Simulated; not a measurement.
# Hf: response to strain

Hf is deformed so: zz strain of -2 %. What stress and forces result, by LAPW, PAW and all-electron datasets made for the crystal?

Program: an electronic-structure code. Level of theory: DFT PBEsol, scalar-relativistic. These are calculated values, not measurements.

## 1. The structure to begin with

Symmetry: Im-3m, No. 229, cubic system. The conventional cell has a = 3.610 Å, b = 3.610 Å, c = 3.610 Å, α = 90.00°, β = 90.00°, γ = 90.00°. Around Hf (site symmetry m-3m) lie 8 Hf at 3.13 Å.

Structure file:

```cif
data_structure
_symmetry_space_group_name_H-M 'Im-3m'
_symmetry_Int_Tables_number 229
_cell_length_a 3.6100
_cell_length_b 3.6100
_cell_length_c 3.6100
_cell_angle_alpha 90.000
_cell_angle_beta 90.000
_cell_angle_gamma 90.000
_cell_volume 47.05
loop_
_atom_site_label
_atom_site_type_symbol
_atom_site_symmetry_multiplicity
_atom_site_Wyckoff_symbol
_atom_site_fract_x
_atom_site_fract_y
_atom_site_fract_z
_atom_site_occupancy
Hf1 Hf 2 a 0.00000 0.00000 0.00000 1
```

The file gives the conventional cell by its symmetry; the runs use the cell typed in the input.

## 2. The deformed structure

Space group Im-3m before, I4/mmm after.

## 3. All-electron LAPW

File input.yaml:

```yaml
crystal:
  lattice:
    - [-1.805, 1.805, 1.7689]
    - [1.805, -1.805, 1.7689]
    - [1.805, 1.805, -1.7689]
  atoms:
    - { symbol: Hf, position: [0.0, 0.0, 0.0] }
kpoints:
  mp_grid: { grid: [14, 14, 14] }
  band_path:
    path:
      - [0.0, 0.0, 0.0]
      - [0.0, 0.0, 0.5]
      - [-0.5, 0.5, 0.5]
      - [0.0, 0.0, 0.0]
      - [0.4901, 0.4901, -0.4901]
      - [-0.4901, 0.5099, 0.4901]
      - [-0.5, 0.5, 0.5]
      - [0.0, 0.0, 0.5]
      - [0.25, 0.25, 0.25]
    npoints: 5
scf:
  occupations: { method: fermi_dirac, width: 0.05 }
hamiltonian:
  xc: pbesol
  pseudopotentials: { kind: all_electron, lapw: { basis_error: 0.0005 } }
output:
  forces: true
  stress: true
  eigenvalues: true
```

On the command line:

```
> dft run input.yaml --threads 1 --pin off --max-ram 3072MiB --backend cpu --events-out ev --progress --plain --runs-dir out
```

What it wrote:

```text
LAPW: plane waves up to 7.852 Å⁻¹, error target 5.0e-4 eV per atom; small_component_spin mean_spin; Hf in spheres of 1.553 Å, 36 of its electrons in bands, Dirac shells []
Engine: dft
Pseudopotentials: kind: all_electron
Pseudopotential: Hf, LAPW, valence charge 36, Koelling and Harmon's equation, gaussian nucleus
Functional definition: PBEsol
  exchange = pbesol_x
  correlation = pbesol_c
Crystal: 1 atoms, lattice volume = 23.052 Å³
Basis set: ecut = 234.8826044562545 eV, 193 PW (Γ), exchange–correlation at level 2
Bands: 22, of which v1, the nominal top of the filled ones, is band 18 counted from 1 (17 counted from 0)
Symmetry: 16 space group operations
Space group: I4/mmm (ITA 139), of the structure as read, at distance tolerance 2.8e-5 Å
k-points: 244 of 2744
Non-local potential: Hf, projectors of the file, none
Initial density: superposition of atomic densities (chi_scale 0.1, normalization cell)
Initial wavefunctions: plane waves of lowest kinetic energy (no species holds an atomic orbital)
Functional: x = pbesol(κ = 0.804, μ = 0.12345679012345678), c = pbesol(β = 0.046)
iter 1 solved again at ethr=2.22e-4 eV; its pass at ethr=1.00e-1 eV (dr2=8.00e-2 eV) is discarded
SCF iter   1: F=—  HF=-410126.847571 eV  |F-HF|=—  |Δ(HF+E_count)|=         —  Δρ=1.98e-2  dr2=8.04e-2  ethr=2.22e-4  ⟨swp⟩=2.8  Hψ=34128  notcnv=0
preconditioner: auto → Kerker (q_TF=auto, 2.939 Å⁻¹)  [metal: Δε(μ)=0.009 eV  Ē_g=17.777 eV  σ=0.050 eV  W_gap=0.05  n_scr=12 (ndim 8)  ℏωp=37.9 eV  f_vac=0.000  D(μ)=2.02/eV (n_scr^D=18)]
SCF iter   2: F=—  HF=-410126.751150 eV  |F-HF|=—  |Δ(HF+E_count)|=   9.64e-2  Δρ=1.07e-2  dr2=2.72e-2  ethr=2.22e-4  ⟨swp⟩=2.0  Hψ=17081  notcnv=0
SCF iter   3: F=—  HF=-410126.737146 eV  |F-HF|=—  |Δ(HF+E_count)|=   1.40e-2  Δρ=7.83e-3  dr2=1.59e-2  ethr=7.56e-5  ⟨swp⟩=2.0  Hψ=16196  notcnv=0
SCF iter   4: F=—  HF=-410126.730075 eV  |F-HF|=—  |Δ(HF+E_count)|=   7.07e-3  Δρ=4.40e-3  dr2=5.83e-3  ethr=4.43e-5  ⟨swp⟩=2.0  Hψ=16120  notcnv=0
iter 5 solved again at ethr=1.17e-6 eV; its pass at ethr=1.62e-5 eV (dr2=4.23e-4 eV) is discarded
SCF iter   5: F=—  HF=-410126.730408 eV  |F-HF|=—  |Δ(HF+E_count)|=   3.33e-4  Δρ=1.15e-3  dr2=4.22e-4  ethr=1.17e-6  ⟨swp⟩=2.0  Hψ=26833  notcnv=0
SCF iter   6: F=—  HF=-410126.730443 eV  |F-HF|=—  |Δ(HF+E_count)|=   3.54e-5  Δρ=3.16e-4  dr2=1.79e-5  ethr=1.17e-6  ⟨swp⟩=2.0  Hψ=16200  notcnv=0
SCF iter   7: F=—  HF=-410126.730443 eV  |F-HF|=—  |Δ(HF+E_count)|=   4.94e-7  Δρ=5.85e-5  dr2=6.27e-7  ethr=4.97e-8  ⟨swp⟩=2.0  Hψ=16201  notcnv=0
SCF iter   8: F=-410126.730443 eV  HF=-410126.730443 eV  |F-HF|=3.43e-9  |Δ(HF+E_count)|=   4.18e-8  Δρ=9.38e-6  dr2=1.17e-8  ethr=1.74e-9  ⟨swp⟩=2.0  Hψ=16201  notcnv=0
SCF 1 converged in 8 iterations: F = -410126.730443 eV  dr2 = 1.17e-8
NSCF: frozen V_eff on 41 k-points
SCF converged after 8 iterations
Free energy (F): -410126.730443 eV
Harris-Foulkes:  -410126.730443 eV  (|F-HF|=3.43e-9)
Internal energy: -410126.713345 eV  (E = F + TS)
E sigma→0 (E₀):  -410126.721894 eV
Entropy (-TS):   -0.017098 eV (-17.098 meV/atom)
Fermi energy:    19.059716 eV
--- Per-component energies (eV) ---
  E_band       = -1794.893077
  E_kinetic    = 456298.834450
  E_xc         = -8290.105351
  E_electrostatic = -858135.442443  (all electrons and nuclei)
  E_smearing   = -0.017098  (= −TS)
  E_closure    = 0.000000  (closes the sum)
  E_atoms      = -410119.037880  (free atoms, spherical and without spin; not in F)
  Σ components = -410126.730443   (vs F -410126.730443, Δ=0.00e0)
  Basis errors (estimates in eV, not in F): energy 1.1e-4 per atom: plane waves 1.1e-4 (5.6e-5 summed), levels above the bands 1.7e-62, relativity 1.6e-8, radial functions 6.9e-6, core shells 2.3e-7; eigenvalues (radial functions only) 4.4e-7; not estimated: angular momenta, meshes, grids; target (lapw.basis_error) 5.0e-4; muffin-tin radii Hf 1.553 Å
--- Forces (eV/Å), atoms counted from 1 ---
  atom   1  Hf    -0.00000000     0.00000000     0.00000000
  max |Σ_I F_I| component: 6.16e-33 eV/Å
--- Stress (GPa, compression-positive) ---
       -7.030941      -0.000000       0.000000
       -0.000000      -7.030941       0.000000
        0.000000       0.000000      -8.295296
  P = ⅓ Tr σ = -7.4524 GPa (-74.524 kbar)
--- Band table (eV; the first three rows and the last of 244) ---
  k-point 0: bands = ["-181.7805", "-181.7801", "-181.7801", "-181.7798", "-181.7772", "-42.5270", "-10.8163", "-10.8162", "-10.8162", "7.4953", "7.4953", "7.4960", "7.5606", "7.5606", "7.5636", "7.5897", "12.1311", "20.4032", "20.6204", "20.6204", "23.0983", "23.4008"]
  k-point 1: bands = ["-181.7805", "-181.7801", "-181.7801", "-181.7798", "-181.7772", "-42.5241", "-10.8556", "-10.8283", "-10.8160", "7.4963", "7.4979", "7.4983", "7.5583", "7.5599", "7.5627", "7.5866", "12.3108", "20.3640", "20.5009", "20.7996", "22.9040", "23.3913"]
  k-point 2: bands = ["-181.7805", "-181.7801", "-181.7801", "-181.7798", "-181.7772", "-42.5160", "-10.9645", "-10.8616", "-10.8153", "7.4987", "7.5048", "7.5051", "7.5521", "7.5584", "7.5585", "7.5798", "12.8261", "20.1755", "20.1874", "21.3285", "22.5870", "23.3822"]
  k-point 243: bands = ["-181.7805", "-181.7801", "-181.7801", "-181.7798", "-181.7772", "-42.4224", "-11.3516", "-11.3516", "-11.3220", "7.4794", "7.5234", "7.5244", "7.5244", "7.5683", "7.5703", "7.5703", "16.5955", "16.6475", "25.5939", "25.5939", "25.6636", "25.9054"]
```

Run time: 15 s. Hardware: 1 thread of Intel Xeon 6975P-C (Granite Rapids), shared host; peak memory 0.48 GiB.

Result: pressure -7.45 GPa; no gap.

## 4. PAW on the default files

File input.yaml:

```yaml
crystal:
  lattice:
    - [-1.805, 1.805, 1.7689]
    - [1.805, -1.805, 1.7689]
    - [1.805, 1.805, -1.7689]
  atoms:
    - { symbol: Hf, position: [0.0, 0.0, 0.0] }
kpoints:
  mp_grid: { grid: [14, 14, 14] }
scf:
  occupations: { method: fermi_dirac, width: 0.05 }
hamiltonian:
  xc: pbesol
  pseudopotentials: { kind: paw }
output:
  forces: true
  stress: true
  eigenvalues: true
  efg: { contact_densities: true }
  write_density: true
  write_potential: true
  elf: true
  volumetric_format: npy
```

On the command line:

```
> dft run input.yaml --threads 1 --pin off --max-ram 3072MiB --backend cpu --events-out ev --progress --plain --runs-dir out
```

What it wrote:

```text
Hf: output.efg is read without spin–orbit coupling, which moves field gradients at and beside such atoms by some per cent and up to a factor of two; PAW files take it under magnetization.noncollinear and magnetization.spin_orbit
[... 1 set-up line as earlier in the session ...]
Pseudopotentials: kind: paw
Pseudopotential: Hf, paw, valence charge 26, recommended cutoff 420 eV (normal)
[... 3 set-up lines as earlier in the session ...]
Crystal: 1 atoms, lattice volume = 23.052 Å³
Basis set: ecut = 420 eV, 441 PW (Γ), exchange–correlation on 48×48×48 points (8 copies of the dense FFT grid, shifted against one another)
Bands: 17, of which v1, the nominal top of the filled ones, is band 13 counted from 1 (12 counted from 0)
[... 2 set-up lines as earlier in the session ...]
k-points: 244 of 2744
Non-local potential: Hf, projectors of the file, l = 0: 3, l = 1: 2, l = 2: 2, l = 3: 3
PAW form: soft (Blöchl's): semilocal exchange-correlation on the pseudo side does not see the compensation charge
PAW frozen core: Hf, regenerated for the run's functional, and the local potential with it (the file was generated under x = pbe(κ = 0.804, μ = 0.2195149727645171), c = pbe(β = 0.06672455060314922))
PAW one-centre angular grid: Hf, 590 points (default); XC on 64 Gauss nodes
Initial density: superposition of atomic densities (neutral atoms: chi_scale 0, normalization atom), corrected by the library's trained network
Initial wavefunctions: pseudopotential atomic-orbital guess
[... 1 set-up line as earlier in the session ...]
SCF iter   1: F=—  HF=-15597.824000 eV  |F-HF|=—  |Δ(HF+E_count)|=         —  Δρ=3.17e-3  dr2=1.39e-3  ethr=1.77e-3  ⟨swp⟩=5.1  Hψ=17611  notcnv=0
preconditioner: auto → Kerker (q_TF=auto, 2.784 Å⁻¹)  [metal: Δε(μ)=0.004 eV  Ē_g=18.357 eV  σ=0.050 eV  W_gap=0.02  n_scr=12 (ndim 8)  ℏωp=37.9 eV  f_vac=0.000  D(μ)=2.11/eV (n_scr^D=18)]
SCF iter   2: F=—  HF=-15597.823830 eV  |F-HF|=—  |Δ(HF+E_count)|=   1.69e-4  Δρ=1.91e-3  dr2=5.63e-4  ethr=5.36e-6  ⟨swp⟩=2.6  Hψ=8808  notcnv=0
SCF iter   3: F=—  HF=-15597.823859 eV  |F-HF|=—  |Δ(HF+E_count)|=   2.82e-5  Δρ=6.53e-4  dr2=6.60e-5  ethr=2.17e-6  ⟨swp⟩=2.0  Hψ=5855  notcnv=0
SCF iter   4: F=—  HF=-15597.823791 eV  |F-HF|=—  |Δ(HF+E_count)|=   6.80e-5  Δρ=2.01e-4  dr2=6.00e-6  ethr=2.54e-7  ⟨swp⟩=2.3  Hψ=7456  notcnv=0
SCF iter   5: F=—  HF=-15597.823791 eV  |F-HF|=—  |Δ(HF+E_count)|=   7.43e-7  Δρ=3.16e-5  dr2=2.07e-7  ethr=2.31e-8  ⟨swp⟩=2.0  Hψ=6250  notcnv=0
SCF iter   6: F=-15597.823791 eV  HF=-15597.823791 eV  |F-HF|=4.24e-9  |Δ(HF+E_count)|=   2.14e-7  Δρ=7.03e-6  dr2=5.69e-9  ethr=3.85e-10  ⟨swp⟩=10.0  Hψ=31761  notcnv=0
SCF 1 converged in 6 iterations: F = -15597.823791 eV  dr2 = 5.69e-9
  Residual-converged pass: ⟨swp⟩=1.0  Hψ=5128  notcnv=0  max |occ|·‖R‖ = 7.1e-9 eV (tolerance 1.0e-8 eV)  dr2=5.69e-9  dr2_onsite=3.40e-8  max |Δocc| = 1.8e-10
SCF converged after 6 iterations
Free energy (F): -15597.823791 eV
Harris-Foulkes:  -15597.823791 eV  (|F-HF|=4.24e-9)
Internal energy: -15597.806695 eV  (E = F + TS)
E sigma→0 (E₀):  -15597.815243 eV
Entropy (-TS):   -0.017096 eV (-17.096 meV/atom)
Fermi energy:    18.751343 eV
--- Per-component energies (eV) ---
  E_band       = 15.020236
  E_kinetic    = 423.437085
  E_local      = -5155.606735  (includes V_loc(G=0)·N_el)
  E_nonlocal   = -1238.994172
  E_hartree    = 2415.659117
  E_xc         = -297.092719
  E_vxc        = -265.121893  (∫ρ·V_xc dr)
  E_paw        = -6806.854785  (= ΣΔE_a)
  E_vpaw       = 1419.990217  (= ΣTr[D̂ρ^β])
  E_aug_tail   = -0.000001  (compensation charges beyond the density's cutoff)
  E_ewald      = -4939.605576
  E_core_change = 1.251092  (= ΣΔE_core)
  E_smearing   = -0.017096  (= −TS)
  E_closure    = -0.000000  (closes the sum)
  Σ components = -15597.823791   (vs F -15597.823791, Δ=0.00e0)
--- Forces (eV/Å), atoms counted from 1 ---
  atom   1  Hf     0.00000000     0.00000000     0.00000000
  max |Σ_I F_I| component: 2.76e-30 eV/Å
--- Stress (GPa, compression-positive) ---
       -7.049406      -0.000000       0.000000
       -0.000000      -7.049406       0.000000
        0.000000       0.000000      -8.316645
  P = ⅓ Tr σ = -7.4718 GPa (-74.718 kbar)
--- PAW observables at the nuclei: V_zz in 10²¹ V/m², potentials from the cell's mean, atoms counted from 1 ---
  atom   1  Hf V_zz =    +0.075497   η = 0.0000   by run symmetry: allowed
            electrostatic potential = -14182.752076 V   contact ρ = 7519132.109198 e/Å³
--- Band table (eV; the first three rows and the last of 244) ---
  k-point 0: bands = ["-42.8308", "-11.1236", "-11.1235", "-11.1235", "7.1953", "7.1953", "7.1960", "7.2608", "7.2608", "7.2637", "7.2896", "11.8237", "20.0952", "20.3125", "20.3125", "22.7906", "23.0931"]
  k-point 1: bands = ["-42.8279", "-11.1628", "-11.1356", "-11.1232", "7.1962", "7.1978", "7.1983", "7.2585", "7.2601", "7.2628", "7.2865", "12.0034", "20.0559", "20.1928", "20.4916", "22.5961", "23.0835"]
  k-point 2: bands = ["-42.8198", "-11.2717", "-11.1689", "-11.1226", "7.1987", "7.2048", "7.2051", "7.2523", "7.2586", "7.2586", "7.2797", "12.5188", "19.8670", "19.8791", "21.0201", "22.2787", "23.0740"]
  k-point 243: bands = ["-42.7262", "-11.6589", "-11.6589", "-11.6293", "7.1792", "7.2235", "7.2246", "7.2246", "7.2683", "7.2703", "7.2703", "16.2873", "16.3392", "25.2859", "25.2859", "25.3557", "25.5947"]
```

Wall time 4.3 s (1 thread of Intel Xeon 6975P-C (Granite Rapids), shared host); peak memory 0.46 GiB.

This run gives: pressure -7.47 GPa; no gap; Vzz Hf 0.08 (η = 0.00) (10²¹ V/m²).

The fields are shown in the conventional cell of this run's space group, carried over from its grid by interpolation.

Density in a lattice plane of the grid's cell (edges 3.61 and 3.54 Å, at 0.000 of the third edge), which holds Hf.

Values in e/Å³, 12 rows by 12 columns:
```
24.12 16.17  5.13  1.09  0.24  0.17  0.16  0.17  0.24  1.09  5.13 16.16
 7.94  5.38  1.83  0.51  0.20  0.17  0.16  0.17  0.20  0.51  1.82  5.37
 1.67  1.20  0.53  0.26  0.18  0.16  0.16  0.16  0.18  0.26  0.53  1.20
 0.29  0.26  0.21  0.18  0.17  0.16  0.16  0.16  0.17  0.18  0.21  0.26
 0.18  0.18  0.17  0.17  0.16  0.16  0.16  0.16  0.16  0.17  0.17  0.18
 0.16  0.16  0.16  0.16  0.16  0.16  0.16  0.16  0.16  0.16  0.16  0.16
 0.18  0.18  0.17  0.17  0.16  0.16  0.16  0.16  0.16  0.17  0.17  0.18
 0.29  0.26  0.21  0.18  0.17  0.16  0.16  0.16  0.17  0.18  0.21  0.26
 1.67  1.20  0.53  0.26  0.18  0.16  0.16  0.16  0.18  0.26  0.53  1.20
 7.94  5.37  1.82  0.51  0.20  0.17  0.16  0.17  0.20  0.51  1.83  5.38
24.12 16.16  5.13  1.09  0.24  0.17  0.16  0.17  0.24  1.09  5.13 16.17
35.53 23.77  7.47  1.50  0.27  0.17  0.16  0.17  0.27  1.50  7.47 23.77
```
Columns run along the first of these edges and rows up along the second, over one cell in 12 and 12 even steps from the bottom left corner. Atoms in the plane (fractional): Hf at (0.00, 0.00).

ELF in the same plane.

Ten even steps from '0' (0.14) to '9' (0.84):
```
999996300023432000369999
999985200124542100258999
998763100134543100136789
776531001245554210013567
433210012355655321001233
110000123455555432100001
000012344555555544321000
111234455555555555443211
333445565554445556554433
444556665554445556665544
333445565554445556554433
111234455555555555443211
000012344555555544321000
110000123455555432100001
433210012355655321001233
776531001245554210013567
998763100134543100136789
999985200124542100258999
999996300023432000369999
899996310023432001369999
```
Columns run along the first of these edges and rows up along the second, over one cell in 24 and 20 even steps from the bottom left corner. Atoms in the plane (fractional): Hf at (0.00, 0.00).

Both are smooth fields of the valence electrons: close to the nuclei they are not physical.

Outside the cores ELF peaks at 0.58 between the atoms, 2.0 Å from Hf.

(Part 1 of 2 ends here.)
